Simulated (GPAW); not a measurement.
Runs of GPAW 26.7.0 on AlSn. It takes space group P-6m2 (No. 187, hexagonal). Conventional cell: a = 4.198 Å, b = 4.198 Å, c = 3.307 Å, α = 90.00°, β = 90.00°, γ = 120.00°. Around Sn (site symmetry -6m2) lie 6 Al at 2.93 Å and 2 Sn at 3.31 Å. Around Al (site symmetry -6m2) lie 6 Sn at 2.93 Å and 2 Al at 3.31 Å. The cell comes from a database or a generator and needn't be the stable form of this composition.

```tsv
task	level	potentials or basis	cell	k mesh	cutoff (eV)	smearing	smearing order	maxiter	convergence	data set	eta	gap on the mesh (eV)	pressure (GPa)	relaxed volume (Å³/atom)
single point	r2SCAN	JTH PAW 2.0, PBE, pw	as given	6 × 6 × 7	500	fermi-dirac 0.05 eV	-	120	default	Al jth, Sn jth	-	none	(a)	-
optical spectrum	LDA	the program's PAW data sets (release 1.2.1) made for this functional, pw	as given	6 × 6 × 7	450	fermi-dirac 0.05 eV	-	150	-	-	0.1 eV	none	-	-
relaxation of cell and atoms	PBEsol+D4	PAW data sets generated in the run's folder for this functional, pw	relaxed	6 × 6 × 7	600	fermi-dirac 0.05 eV	-	150	density=1e-05 forces=0.0001	-	-	none	0.0	23.72
relaxation of cell and atoms	PBEsol+D3(BJ)	PAW data sets generated in the run's folder for this functional, pw	relaxed	6 × 6 × 7	600	fermi-dirac 0.05 eV	-	150	density=1e-05 forces=0.0001	-	-	none	0.0	23.40
```

Alike in all rows: no spin polarisation.

Question: Fill in the values left out.

Answer: (a) 2.1.

Caveats: the real-space grid changes only in steps as the cell moves (some runs); pairwise dispersion overbinds metals, which lowers pressure and volume (some runs); the cutoff is short for stress and forces, so pressures can be off by a GPa or more (some runs); the program truncates these outside data sets (some runs); the PAW data sets were made with another functional, which shifts forces and pressure a little (some runs); the intraband term hangs on this k mesh (some runs); the long-wavelength limit can be off by a per cent or two (some runs).

A k mesh can miss the band edges, and the runs leave out spin-orbit coupling on Sn.

A gap of «none» marks a metal or a gap under the smearing width.

Not every run made on this cell is shown here.

Timing: 4 timed runs behind this (inputs of 2 atoms) needed 36 s to 4.5 min of wall time each, on one thread of various Arm Neoverse and Intel Xeon processors. Of these: r2SCAN single point, 36 s; PBEsol+D3(BJ) cell relaxation, 85 s; PBEsol+D4 cell relaxation, 1.8 min. Each time covers all that its run computed. The hosts were shared with other jobs, which can slow a run.
